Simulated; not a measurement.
# ErGaP2: from a guess to a relaxed structure, part 2 of 2

Aim: relax a trial structure of ErGaP2 and see where it ends.

DFT PBE, scalar-relativistic, plane waves, PAW; 4f electrons in the core of a trivalent norm-conserving potential. The steps go on from the part before.

## 4. Relaxation on the finer mesh

The end of the coarse run is made exact in the group found at a tolerance of 0.06 Å and reduced to its primitive cell.

The input, input.yaml:

```yaml
crystal:
  lattice:
    - [4.1132859145, 0.0, 0.0]
    - [0.0, 4.1132859145, 0.0]
    - [0.0, 0.0, 6.052591503]
  atoms:
    - { symbol: Er, position: [0.5, 0.5, 0.5] }
    - { symbol: Ga, position: [0.0, 0.0, 0.0] }
    - { symbol: P, position: [0.0, 0.5, 0.2181420769] }
    - { symbol: P, position: [0.5, 0.0, 0.7818579231] }
basis:
  ecutwfc: 770
kpoints:
  mp_grid: { grid: [10, 10, 6] }
hamiltonian:
  xc: pbe
  pseudopotentials:
    kind: paw
    paw: { Er: "pseudopotentials/pbe/nc/lanthanide_3plus/Er.nc.paw" }
scf:
  occupations: { method: gaussian, width: 0.02 }
output:
  forces: true
  stress: true
  eigenvalues: true
  write_density: true
  write_potential: true
  elf: true
  volumetric_format: npy
relax:
  adjacent_minimum: "off"
  f_tol: 0.01
  max_steps: 80
  cell: { stress_tol: 0.05 }
```

Run with:

```
> dft run input.yaml --threads 1 --pin off --max-ram 2560MiB --backend cpu --events-out ev --progress --plain --runs-dir out
```

Standard output:

```text
Warning: RAYON_NUM_THREADS=1 ignored (pool sized by the plan → 1); use --threads N
Er: read from a norm-conserving record beside PAW files; such a site has no one-centre terms, and under a hybrid no exact exchange with its core (scaled_semilocal), whatever hamiltonian.pseudopotentials.frozen_core_exchange says
Engine: dft, aarch64-unknown-linux-gnu
Pseudopotentials: kind: paw
Pseudopotential: Er, nc, valence charge 11, recommended cutoff 761.918815 eV (normal), <dir>
Pseudopotential: Ga, paw, valence charge 13, recommended cutoff 420 eV (normal), Ga.paw
Pseudopotential: P, paw, valence charge 5, recommended cutoff 420 eV (normal), P.paw
Functional definition: PBE
  parameter kappa = 0.804
  parameter beta = 0.06672455060314922
  exchange = pbe_x(kappa = kappa, mu = beta*pi^2/3)
  correlation = pbe_c(beta = beta)
Crystal: 4 atoms, lattice volume = 102.405 Å³
Basis set: ecut = 770 eV, 4959 PW (Γ), exchange–correlation on 80×80×120 points (8 copies of the dense FFT grid, shifted against one another)
Bands: 21, of which v1, the nominal top of the filled ones, is band 17 counted from 1 (16 counted from 0)
Symmetry: 8 space group operations
Space group: P-4m2 (ITA 115), of the structure as read, at distance tolerance 4.7e-5 Å
k-points: 84 of 600 (time reversal used)
Non-local potential: Er, projectors of the file, l = 0: 2, l = 1: 2, l = 2: 2, l = 3: 1
Non-local potential: Ga, projectors of the file, l = 0: 2, l = 1: 2, l = 2: 3, l = 3: 1
Non-local potential: P, projectors of the file, l = 0: 2, l = 1: 2, l = 2: 2
PAW form: soft (Blöchl's): semilocal exchange-correlation on the pseudo side does not see the compensation charge
PAW one-centre angular grid: Ga, 590 points (default); XC on 64 Gauss nodes
PAW one-centre angular grid: P, 110 points (default); XC on 64 Gauss nodes
Initial density: superposition of atomic densities (chi_scale 0.1, normalization cell, long waves kept (reshape's long-wave potential 0.03 eV rms))
Initial wavefunctions: pseudopotential atomic-orbital guess
Functional: x = pbe(κ = 0.804, μ = 0.2195149727645171), c = pbe(β = 0.06672455060314922)
SCF iter   1: F=—  HF=-6526.334897 eV  |F-HF|=—  |Δ(HF+E_count)|=         —  Δρ=4.37e-2  dr2=4.10e0  ethr=3.10e-3  ⟨swp⟩=7.2  Hψ=9754  notcnv=0
preconditioner: auto → Resta (q_TF=auto, 2.270 Å⁻¹)  ε∞=4.7  [insulator: Δε(μ)=0.728 eV  Ē_g=9.730 eV  σ=0.020 eV  W_gap=1.00  n_scr=20 (ndim 8)  ℏωp=18.7 eV  f_vac=0.000  D(μ)=0.00/eV (n_scr^D=0)  ε∞_Penn≈4.7]
SCF iter   2: F=—  HF=-6525.383720 eV  |F-HF|=—  |Δ(HF+E_count)|=   9.51e-1  Δρ=2.31e-2  dr2=7.97e-1  ethr=3.10e-3  ⟨swp⟩=3.0  Hψ=4195  notcnv=0
SCF iter   3: F=—  HF=-6525.229072 eV  |F-HF|=—  |Δ(HF+E_count)|=   1.55e-1  Δρ=8.10e-3  dr2=8.03e-2  ethr=2.34e-3  ⟨swp⟩=3.0  Hψ=3503  notcnv=0
SCF iter   4: F=—  HF=-6525.201038 eV  |F-HF|=—  |Δ(HF+E_count)|=   2.80e-2  Δρ=3.41e-3  dr2=1.98e-2  ethr=2.36e-4  ⟨swp⟩=3.2  Hψ=3962  notcnv=0
SCF iter   5: F=—  HF=-6525.204094 eV  |F-HF|=—  |Δ(HF+E_count)|=   3.06e-3  Δρ=9.68e-4  dr2=1.61e-3  ethr=5.83e-5  ⟨swp⟩=2.2  Hψ=3256  notcnv=0
SCF iter   6: F=—  HF=-6525.205671 eV  |F-HF|=—  |Δ(HF+E_count)|=   1.58e-3  Δρ=2.20e-4  dr2=5.08e-5  ethr=4.73e-6  ⟨swp⟩=2.3  Hψ=2991  notcnv=0
SCF iter   7: F=—  HF=-6525.205725 eV  |F-HF|=—  |Δ(HF+E_count)|=   5.40e-5  Δρ=7.79e-5  dr2=5.79e-6  ethr=1.49e-7  ⟨swp⟩=2.3  Hψ=3255  notcnv=0
SCF iter   8: F=—  HF=-6525.205735 eV  |F-HF|=—  |Δ(HF+E_count)|=   9.13e-6  Δρ=2.36e-5  dr2=7.24e-7  ethr=1.70e-8  ⟨swp⟩=2.7  Hψ=2953  notcnv=0
SCF iter   9: F=-6525.205735 eV  HF=-6525.205735 eV  |F-HF|=1.04e-7  |Δ(HF+E_count)|=   2.73e-8  Δρ=7.80e-6  dr2=6.10e-8  ethr=2.94e-10  ⟨swp⟩=14.6  Hψ=18026  notcnv=0
SCF 1 converged in 9 iterations: F = -6525.205735 eV  dr2 = 6.10e-8
  Residual-converged pass: ⟨swp⟩=1.1  Hψ=2105  notcnv=0  max |occ|·‖R‖ = 7.1e-9 eV (tolerance 1.0e-8 eV)  dr2=6.10e-8  dr2_onsite=2.53e-8  max |Δocc| = 3.7e-55
relax step   1: F+E_penalty+E_count = -6525.20573473 eV  Δ(F+E_penalty+E_count) = +0.000e0 eV  max|allowed force component| = 1.756e-2 eV/Å  Δτ_max = 0.0000 Å  P = -0.002 GPa  Ω = 102.405 Å³  (9 SCF iters, dr2 threshold 1.00e-7 eV, accepted)
Crystal: 4 atoms, lattice volume = 102.345 Å³
Basis set: ecut = 770 eV, 4951 PW (Γ), exchange–correlation on 80×80×120 points (8 copies of the dense FFT grid, shifted against one another)
Initial density: handed on by an earlier stage of this run
Initial wavefunctions: those handed on with the density
iter 1 solved again at ethr=7.83e-7 eV; its pass at ethr=3.10e-3 eV (dr2=2.66e-4 eV) is discarded
SCF iter   1: F=—  HF=-6525.207106 eV  |F-HF|=—  |Δ(HF+E_count)|=         —  Δρ=4.93e-4  dr2=2.74e-4  ethr=7.83e-7  ⟨swp⟩=3.3  Hψ=13853  notcnv=0
preconditioner: auto → Resta (q_TF=auto, 2.271 Å⁻¹)  ε∞=4.1  [insulator: Δε(μ)=0.335 eV  Ē_g=10.702 eV  σ=0.020 eV  W_gap=1.00  n_scr=20 (ndim 8)  ℏωp=18.7 eV  f_vac=0.004  D(μ)=0.00/eV (n_scr^D=0)  ε∞_Penn≈4.1]
SCF iter   2: F=—  HF=-6525.207120 eV  |F-HF|=—  |Δ(HF+E_count)|=   1.43e-5  Δρ=2.95e-4  dr2=9.81e-5  ethr=7.83e-7  ⟨swp⟩=1.2  Hψ=1783  notcnv=0
SCF iter   3: F=—  HF=-6525.207148 eV  |F-HF|=—  |Δ(HF+E_count)|=   2.80e-5  Δρ=5.41e-5  dr2=4.12e-6  ethr=2.89e-7  ⟨swp⟩=2.0  Hψ=2422  notcnv=0
SCF iter   4: F=-6525.207152 eV  HF=-6525.207151 eV  |F-HF|=1.55e-7  |Δ(HF+E_count)|=   3.42e-6  Δρ=1.27e-5  dr2=2.02e-7  ethr=9.73e-10  ⟨swp⟩=11.7  Hψ=18451  notcnv=0
SCF 2 converged in 4 iterations: F = -6525.207152 eV  dr2 = 2.02e-7
relax step   2: F+E_penalty+E_count = -6525.20715161 eV  Δ(F+E_penalty+E_count) = -1.417e-3 eV  max|allowed force component| = 2.641e-2 eV/Å  Δτ_max = 0.0034 Å  P = -0.020 GPa  Ω = 102.345 Å³  energy of the carried Pulay correction = +1.156e-6 eV  (4 SCF iters, dr2 threshold 3.31e-7 eV, accepted)
Crystal: 4 atoms, lattice volume = 102.383 Å³
iter 1 solved again at ethr=3.62e-7 eV; its pass at ethr=3.10e-3 eV (dr2=1.23e-4 eV) is discarded
SCF iter   1: F=—  HF=-6525.207248 eV  |F-HF|=—  |Δ(HF+E_count)|=         —  Δρ=1.76e-4  dr2=1.20e-4  ethr=3.62e-7  ⟨swp⟩=2.4  Hψ=11536  notcnv=0
preconditioner: auto → Resta (q_TF=auto, 2.270 Å⁻¹)  ε∞=4.1  [insulator: Δε(μ)=0.337 eV  Ē_g=10.706 eV  σ=0.020 eV  W_gap=1.00  n_scr=20 (ndim 8)  ℏωp=18.7 eV  f_vac=0.004  D(μ)=0.00/eV (n_scr^D=0)  ε∞_Penn≈4.1]
SCF iter   2: F=—  HF=-6525.207225 eV  |F-HF|=—  |Δ(HF+E_count)|=   2.26e-5  Δρ=7.16e-5  dr2=8.88e-6  ethr=3.54e-7  ⟨swp⟩=2.0  Hψ=2158  notcnv=0
SCF iter   3: F=—  HF=-6525.207187 eV  |F-HF|=—  |Δ(HF+E_count)|=   3.83e-5  Δρ=2.93e-5  dr2=8.93e-7  ethr=2.61e-8  ⟨swp⟩=2.0  Hψ=2848  notcnv=0
SCF iter   4: F=—  HF=-6525.207187 eV  |F-HF|=—  |Δ(HF+E_count)|=   2.80e-7  Δρ=1.38e-5  dr2=1.91e-7  ethr=2.63e-9  ⟨swp⟩=2.2  Hψ=3269  notcnv=0
SCF iter   5: F=-6525.207187 eV  HF=-6525.207187 eV  |F-HF|=1.29e-8  |Δ(HF+E_count)|=   7.76e-8  Δρ=3.39e-6  dr2=1.40e-8  ethr=1.28e-10  ⟨swp⟩=12.9  Hψ=17594  notcnv=0
SCF 3 converged in 5 iterations: F = -6525.207187 eV  dr2 = 1.40e-8
  Residual-converged pass: ⟨swp⟩=1.1  Hψ=2105  notcnv=0  max |occ|·‖R‖ = 7.0e-9 eV (tolerance 1.0e-8 eV)  dr2=1.40e-8  dr2_onsite=1.03e-9  max |Δocc| = 6.2e-43
relax step   3: F+E_penalty+E_count = -6525.20718702 eV  Δ(F+E_penalty+E_count) = -3.541e-5 eV  max|allowed force component| = 1.166e-2 eV/Å  Δτ_max = 0.0030 Å  P = -0.075 GPa  Ω = 102.383 Å³  energy of the carried Pulay correction = +4.132e-7 eV  (5 SCF iters, dr2 threshold 4.36e-8 eV, accepted)
Crystal: 4 atoms, lattice volume = 102.314 Å³
iter 1 solved again at ethr=7.54e-8 eV; its pass at ethr=3.10e-3 eV (dr2=2.56e-5 eV) is discarded
SCF iter   1: F=—  HF=-6525.207265 eV  |F-HF|=—  |Δ(HF+E_count)|=         —  Δρ=7.39e-5  dr2=2.41e-5  ethr=7.54e-8  ⟨swp⟩=2.0  Hψ=11366  notcnv=0
preconditioner: auto → Resta (q_TF=auto, 2.271 Å⁻¹)  ε∞=4.1  [insulator: Δε(μ)=0.332 eV  Ē_g=10.702 eV  σ=0.020 eV  W_gap=1.00  n_scr=20 (ndim 8)  ℏωp=18.7 eV  f_vac=0.004  D(μ)=0.00/eV (n_scr^D=0)  ε∞_Penn≈4.1]
SCF iter   2: F=—  HF=-6525.207259 eV  |F-HF|=—  |Δ(HF+E_count)|=   5.62e-6  Δρ=2.85e-5  dr2=1.88e-6  ethr=7.08e-8  ⟨swp⟩=2.0  Hψ=2162  notcnv=0
SCF iter   3: F=—  HF=-6525.207221 eV  |F-HF|=—  |Δ(HF+E_count)|=   3.88e-5  Δρ=1.12e-5  dr2=1.57e-7  ethr=5.54e-9  ⟨swp⟩=2.0  Hψ=2855  notcnv=0
SCF iter   4: F=—  HF=-6525.207221 eV  |F-HF|=—  |Δ(HF+E_count)|=   1.56e-8  Δρ=5.53e-6  dr2=3.91e-8  ethr=5.88e-11  ⟨swp⟩=12.7  Hψ=16990  notcnv=0
SCF iter   5: F=-6525.207221 eV  HF=-6525.207221 eV  |F-HF|=3.36e-9  |Δ(HF+E_count)|=   5.01e-9  Δρ=1.54e-6  dr2=3.95e-9  ethr=5.88e-11  ⟨swp⟩=9.9  Hψ=13462  notcnv=0
SCF 4 converged in 5 iterations: F = -6525.207221 eV  dr2 = 3.95e-9
relax step   4: F+E_penalty+E_count = -6525.20722060 eV  Δ(F+E_penalty+E_count) = -3.358e-5 eV  max|allowed force component| = 7.684e-4 eV/Å  Δτ_max = 0.0009 Å  P = -0.023 GPa  Ω = 102.314 Å³  energy of the carried Pulay correction = +1.761e-6 eV  (5 SCF iters, dr2 threshold 2.00e-8 eV, accepted)
Initial wavefunctions: pseudopotential atomic-orbital guess (no wavefunctions were taken with the density)
iter 1 solved again at ethr=6.04e-8 eV; its pass at ethr=3.10e-3 eV (dr2=2.05e-5 eV) is discarded
SCF iter   1: F=—  HF=-6525.207259 eV  |F-HF|=—  |Δ(HF+E_count)|=         —  Δρ=4.62e-6  dr2=4.80e-9  ethr=6.04e-8  ⟨swp⟩=4.1  Hψ=16802  notcnv=0
preconditioner: auto → Resta (q_TF=auto, 2.271 Å⁻¹)  ε∞=4.1  [insulator: Δε(μ)=0.333 eV  Ē_g=10.704 eV  σ=0.020 eV  W_gap=1.00  n_scr=20 (ndim 8)  ℏωp=18.7 eV  f_vac=0.004  D(μ)=0.00/eV (n_scr^D=0)  ε∞_Penn≈4.1]
SCF iter   2: F=—  HF=-6525.207222 eV  |F-HF|=—  |Δ(HF+E_count)|=   3.76e-5  Δρ=2.47e-6  dr2=2.23e-9  ethr=1.41e-11  ⟨swp⟩=3.5  Hψ=4475  notcnv=0
SCF iter   3: F=—  HF=-6525.207222 eV  |F-HF|=—  |Δ(HF+E_count)|=   3.57e-8  Δρ=4.98e-7  dr2=3.81e-10  ethr=6.54e-12  ⟨swp⟩=2.0  Hψ=2946  notcnv=0
SCF iter   4: F=—  HF=-6525.207222 eV  |F-HF|=—  |Δ(HF+E_count)|=  3.33e-10  Δρ=3.82e-7  dr2=5.68e-11  ethr=1.12e-12  ⟨swp⟩=2.0  Hψ=2856  notcnv=0
SCF iter   5: F=-6525.207222 eV  HF=-6525.207222 eV  |F-HF|=1.05e-10  |Δ(HF+E_count)|=  4.99e-10  Δρ=1.64e-7  dr2=7.97e-12  ethr=1.00e-12  ⟨swp⟩=8.5  Hψ=11839  notcnv=0
SCF 5 converged in 5 iterations: F = -6525.207222 eV  dr2 = 7.97e-12
relax step   5: F+E_penalty+E_count = -6525.20722175 eV  Δ(F+E_penalty+E_count) = -1.144e-6 eV  max|allowed force component| = 7.769e-4 eV/Å  Δτ_max = 0.0000 Å  P = -0.023 GPa  Ω = 102.314 Å³  stress off target by 2.26e-2 GPa  SCF on the basis re-selected at this cell (its energy is not comparable with the rows above)  (5 SCF iters)
basis re-selected at this cell: Δ(F+E_penalty+E_count) = -1.144e-6 eV, ΔP = -0.000 GPa vs the last step (what re-selecting the basis moved, of the pressure what is left beyond the Pulay correction that the steps carried, after the strain that the cell walked since its last selection, with what the two solves' SCF thresholds leave and, on support functions, any second-order correction that the steps lacked; it is no measure of the basis error at this ecutwfc). This SCF's stress stands 2.26e-2 GPa from its target on what of the cell is left free (relax.cell.stress_tol is 5.00e-2 GPa) and its largest allowed force component is 7.77e-4 eV/Å (relax.f_tol is 1.00e-2 eV/Å): within both
SCF converged after 5 iterations
Free energy (F): -6525.207222 eV
Harris-Foulkes:  -6525.207222 eV  (|F-HF|=1.05e-10)
Internal energy: -6525.207222 eV  (E = F + TS)
E sigma→0 (E₀):  -6525.207222 eV
Fermi energy:    6.307975 eV
--- Per-component energies (eV) ---
  E_band       = -242.328500
  E_kinetic    = 558.234204
  E_local      = -3159.797275  (includes V_loc(G=0)·N_el)
  E_nonlocal   = 488.438548
  E_hartree    = 1343.078608
  E_xc         = -504.893203
  E_vxc        = -386.003108  (∫ρ·V_xc dr)
  E_paw        = -3129.329047  (= ΣΔE_a)
  E_vpaw       = -429.358157  (= ΣTr[D̂ρ^β])
  E_aug_tail   = -0.000002  (compensation charges beyond the density's cutoff)
  E_ewald      = -2120.939055
  E_smearing   = -0.000000  (= −TS)
  E_closure    = -0.000000  (closes the sum)
  Σ components = -6525.207222   (vs F -6525.207222, Δ=0.00e0)
--- Forces (eV/Å), atoms counted from 1 ---
  atom   1  Er    -0.00000000     0.00000000    -0.00000000
  atom   2  Ga    -0.00000000     0.00000000    -0.00000000
  atom   3  P      0.00000000    -0.00000000    -0.00077688
  atom   4  P      0.00000000    -0.00000000     0.00077688
  max |Σ_I F_I| component: 1.73e-16 eV/Å
--- Stress (GPa, compression-positive) ---
       -0.022548       0.000000      -0.000000
        0.000000      -0.022548       0.000000
       -0.000000       0.000000      -0.022601
  P = ⅓ Tr σ = -0.0226 GPa (-0.226 kbar)
--- Band table (eV; the first three rows and the last of 84) ---
  k-point 0: bands = ["-44.0495", "-17.9426", "-17.9426", "-17.8531", "-8.2669", "-8.2246", "-8.2246", "-8.1956", "-8.1447", "-4.5649", "-2.4973", "1.7860", "4.5947", "4.5947", "5.1641", "5.4982", "5.4982", "6.5458", "7.5709", "9.6000", "10.2167"]
  k-point 1: bands = ["-44.0495", "-17.9426", "-17.9426", "-17.8533", "-8.2672", "-8.2246", "-8.2246", "-8.1955", "-8.1447", "-4.4997", "-2.6327", "1.9350", "4.4801", "4.4801", "4.9057", "5.6806", "5.6806", "6.8292", "7.7092", "9.7324", "10.2237"]
  k-point 2: bands = ["-44.0495", "-17.9426", "-17.9426", "-17.8537", "-8.2678", "-8.2246", "-8.2246", "-8.1954", "-8.1447", "-4.3414", "-2.9206", "2.2598", "4.3172", "4.3172", "4.4431", "5.9929", "5.9929", "7.4948", "8.0907", "9.4173", "9.9558"]
  k-point 83: bands = ["-44.0460", "-18.0204", "-18.0204", "-17.8273", "-8.2566", "-8.2566", "-8.1929", "-8.1802", "-8.1604", "-2.5697", "-2.5697", "0.0016", "3.0300", "4.4060", "4.4060", "4.4075", "4.6746", "8.3122", "8.3122", "8.8788", "10.3072"]
--- Relaxed structure (4 steps of the walk, 4 accepted, 1 SCFs on fresh bases) ---
  F+E_penalty+E_count = -6525.20722175 eV   max|allowed force component| = 7.769e-4 eV/Å   (the final SCF, on the basis selected at the relaxed cell)
  cell:  # Å, volume = 102.3135 Å³
    - [4.095185016643838, 0.0, -2.762126228391005e-33]
    - [0.0, 4.095185016643838, 0.0]
    - [-4.064395738025188e-33, 0.0, 6.100790077309405]
  atoms:
    - { symbol: Er, position: [0.49999999999999994, 0.49999999999999994, 0.5] }
    - { symbol: Ga, position: [7.257437182465075e-34, 0.0, 0.0] }
    - { symbol: P, position: [1.9431202778858104e-33, 0.49999999999999994, 0.21834793248577097] }
    - { symbol: P, position: [0.49999999999999994, 0.0, 0.7816520675142291] }
```

Run time: 4.6 min. Hardware: 1 thread of Arm Neoverse V1, shared host; peak memory 0.71 GiB.

Relaxation path:

```csv
step,energy from step 1 (eV/cell),largest force component (eV/Å),pressure (GPa),volume (Å³)
1,0.0000,0.0176,0.00,102.40
2,-0.0014,0.0264,-0.02,102.34
3,-0.0015,0.0117,-0.07,102.38
4,-0.0015,0.0008,-0.02,102.31
5,-0.0015,0.0008,-0.02,102.31
```

Step 1 is the start. Step 5 repeats the geometry before it on a plane-wave basis chosen anew for that cell, so its energy need not be comparable with the rows above.

|  | before | after | change |
| --- | --- | --- | --- |
| a (Å) | 4.113 | 4.095 | -0.4 % |
| b (Å) | 4.113 | 4.095 | -0.4 % |
| c (Å) | 6.053 | 6.101 | +0.8 % |
| volume (Å³/atom) | 25.60 | 25.58 | -0.1 % |
| shortest distance (Å) | 2.444 | 2.443 | 0.0 % |
| space group (0.01 Å) | P-4m2 | P-4m2 | same |

The run keeps the 8 symmetry operations of the start, so it could not have lowered the symmetry.

Density in a lattice plane of the grid's cell (edges 4.10 and 6.10 Å, at 0.000 of the third edge), which holds Ga and P.

Values in e/Å³, 12 rows by 8 columns:
```
 5.43  1.16  0.44  0.52  0.56  0.52  0.44  1.16
 0.31  0.29  0.48  0.69  0.28  0.69  0.48  0.29
 0.08  0.14  0.38  0.56  0.15  0.56  0.38  0.14
 0.03  0.07  0.22  0.56  0.71  0.56  0.22  0.07
 0.02  0.04  0.10  0.23  0.32  0.23  0.10  0.04
 0.02  0.02  0.04  0.08  0.11  0.08  0.04  0.02
 0.02  0.02  0.03  0.03  0.04  0.03  0.03  0.02
 0.03  0.03  0.03  0.02  0.02  0.02  0.03  0.03
 0.08  0.07  0.04  0.02  0.01  0.02  0.04  0.07
 0.31  0.19  0.08  0.03  0.02  0.03  0.08  0.19
 5.43  1.11  0.18  0.07  0.05  0.07  0.18  1.11
52.47  5.27  0.35  0.18  0.17  0.18  0.35  5.27
```
Columns run along the first of these edges and rows up along the second, over one cell in 8 and 12 even steps from the bottom left corner. Atoms in the plane (fractional): Ga at (0.00, 1.00), P at (0.50, 0.78).

ELF in the same plane.

Ten even steps from ' ' (0.01) to '@' (0.86):
```
    ..--++##%%%%%%%%%%##++--..  
....::==##@@@@@@%%@@@@@@##==::..
::::--**@@@@%%==..==%%@@@@**--::
::--++##@@%%==      ==%%@@##++--
..::==**%%##--      --##%%**==::
  ..--++##%%##++==++##%%##++--..
    ::==**%%@@@@@@@@@@%%**==::  
    ..--**%%@@@@@@@@@@%%**--..  
      ::==**%%@@@@@@%%**==::    
      ..::==++**##**++==::..    
          ..::------::..        
              ......            
                                
                                
........                  ......
::::::::..              ..::::::
::::::::::..          ..::::::::
....::::::::..      ..::::::::..
    ..::::--------------::::..  
--    ::--++**********++--::    
```
Columns run along the first of these edges and rows up along the second, over one cell in 16 and 20 even steps from the bottom left corner. Atoms in the plane (fractional): Ga at (0.00, 1.00), P at (0.50, 0.78).

Both are smooth fields of the valence electrons: close to the nuclei they are not physical.

Maxima of ELF outside the ion cores: 0.92 on the P–Er line, 0.9 Å from P; 0.87 on the P–Ga line, 0.9 Å from P.

## 5. Changing settings: occupations.method tetrahedron, ecutwfc left out, width left out

The input, input.yaml:

```yaml
crystal:
  lattice:
    - [4.0951850166, 0.0, 0.0]
    - [0.0, 4.0951850166, 0.0]
    - [0.0, 0.0, 6.1007900773]
  atoms:
    - { symbol: Er, position: [0.5, 0.5, 0.5] }
    - { symbol: Ga, position: [0.0, 0.0, 0.0] }
    - { symbol: P, position: [0.0, 0.5, 0.2183479325] }
    - { symbol: P, position: [0.5, 0.0, 0.7816520675] }
kpoints:
  mp_grid: { grid: [10, 10, 6] }
hamiltonian:
  xc: pbe
  pseudopotentials:
    kind: paw
    paw: { Er: "pseudopotentials/pbe/nc/lanthanide_3plus/Er.nc.paw" }
scf:
  occupations: { method: tetrahedron }
output:
  forces: true
  eigenvalues: true
  stress: true
```

Run with:

```
> dft run input.yaml --threads 1 --pin off --max-ram 2560MiB --backend cpu --events-out ev --progress --plain --runs-dir out
```

Standard output, cut to the lines that bear on the results:

```text
Warning: output.forces, output.stress, relax.cell or npt_langevin: where a Kohn–Sham band that disperses or a degenerate level is filled in part under the method tetrahedron, the forces or the stress that this run publishes need not agree with its energy (scf.occupations.method in the [...]
Warning: RAYON_NUM_THREADS=1 ignored (pool sized by the plan → 1); use --threads N
Er: read from a norm-conserving record beside PAW files; such a site has no one-centre terms, and under a hybrid no exact exchange with its core (scaled_semilocal), whatever hamiltonian.pseudopotentials.frozen_core_exchange says
[...]
[... 5 set-up lines as earlier in the session ...]
[...]
Crystal: 4 atoms, lattice volume = 102.314 Å³
[...]
SCF converged after 9 iterations
Stability not checked: this state was not tested for a lower state beside it, because cold or Methfessel-Paxton smearing, or corrected tetrahedra, fill the levels in a way that the test cannot read (fill_not_monotonic; see scf.lower_state_search)
Free energy (F): -6525.207185 eV
[...]
E sigma→0 (E₀):  -6525.207185 eV
Fermi energy:    6.140899 eV
[...]
--- Forces (eV/Å), atoms counted from 1 ---
  atom   1  Er    -0.00000000     0.00000000     0.00000000
  atom   2  Ga    -0.00000000     0.00000000     0.00000000
  atom   3  P     -0.00000000     0.00000000    -0.00076970
  atom   4  P      0.00000000     0.00000000     0.00076970
[...]
--- Stress (GPa, compression-positive) ---
       -0.022638       0.000000      -0.000000
        0.000000      -0.022638       0.000000
       -0.000000       0.000000      -0.022529
  P = ⅓ Tr σ = -0.0226 GPa (-0.226 kbar)
--- Band table (eV; the first three rows and the last of 84) ---
  k-point 0: bands = ["-44.0496", "-17.9427", "-17.9427", "-17.8531", "-8.2667", "-8.2244", "-8.2244", "-8.1954", "-8.1444", "-4.5648", "-2.4972", "1.7861", "4.5947", "4.5947", "5.1641", "5.4983", "5.4983", "6.5458", "7.5709", "9.6000", "10.2167"]
[...]
```

Wall time 45 s (1 thread of Arm Neoverse V1, shared host); peak memory 0.61 GiB.

| run | ending | energy change | pressure (GPa) | gap (eV) | force (eV/Å) | cycles | time |
| --- | --- | --- | --- | --- | --- | --- | --- |
| step 4 | converged | 0 | 0.0 | 0.33 | 0.00 | - | 4.6 min |
| variant | converged | 0.0 meV/atom (σ→0) | 0.0 | 0.33 | 0.00 | 9 | 45 s |

Changing the smearing and cutoff leaves the energy as it was (0.0 meV/atom).

## 6. Outcome

This closing draws on all 2 parts. Changes of volume or cell count from the first structure of part 1.

| quantity | value |
| --- | --- |
| symmetry at the end (tolerance 0.02 Å) | space group P-4m2 (No. 115) |
| conventional cell | a = 4.095 Å, b = 4.095 Å, c = 6.101 Å, α = 90.00°, β = 90.00°, γ = 90.00° |
| volume | 25.58 Å³/atom |
| energy over the elements, black P | -0.61 eV/atom |
| gap on the mesh | 0.33 eV |

What this shows: The space group P-4m2 (No. 115) is kept, and the volume per atom shrinks by 1.9 % from the first guess. It lies below the elements, which doesn't yet make it stable: competing phases were not computed in this session. No finished test with a distortion of lower symmetry is shown, so the end may be a saddle point. These runs have no spin-orbit coupling; with Er it would split and shift bands. The lanthanide's 4f electrons sit in the core of its potential, so it is trivalent by construction and shows no f bands or moments.
